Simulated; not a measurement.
The system is K3Ga.

```
Ga K
1.0
     0.00000    4.53352    4.53352
     4.53352    0.00000    4.53352
     4.53352    4.53352    0.00000
Ga K
1 3
Cartesian
  0.0000 0.0000 0.0000
  4.5335 4.5335 4.5335
  6.8003 6.8003 6.8003
  2.2668 2.2668 2.2668
```

The cell comes from a database or a generator and needn't be the stable form of this composition.

Base run:

```yaml
Program: an electronic-structure code
Functional: PBE
Potentials_or_basis: all-electron LAPW, scalar-relativistic
Cutoff: 80 eV (chosen from the basis error)
Basis_error_allowed: 0.002 eV/atom
k_mesh: 5 × 5 × 5
Occupations: gaussian, width 0.05 eV
Spin: no spin polarisation
```

Its results: band gap on the k mesh none (metal or under the smearing width); pressure 0.1 GPa.

The run is repeated on the same cell with these changes: functional from PBE to PBEsol; occupations from gaussian, width 0.05 eV to gaussian, width 0.02 eV. What comes out?

Band gap on the k mesh none (metal or under the smearing width); pressure -0.3 GPa.

Wall-clock times with 4 atoms in the input: PBEsol single point, 3.3 s; PBE single point, 3.3 s. They ran on 2 threads of Intel Xeon Platinum 8375C (Ice Lake). This isn't a like-for-like benchmark. The hosts were shared, and the program was a development build.
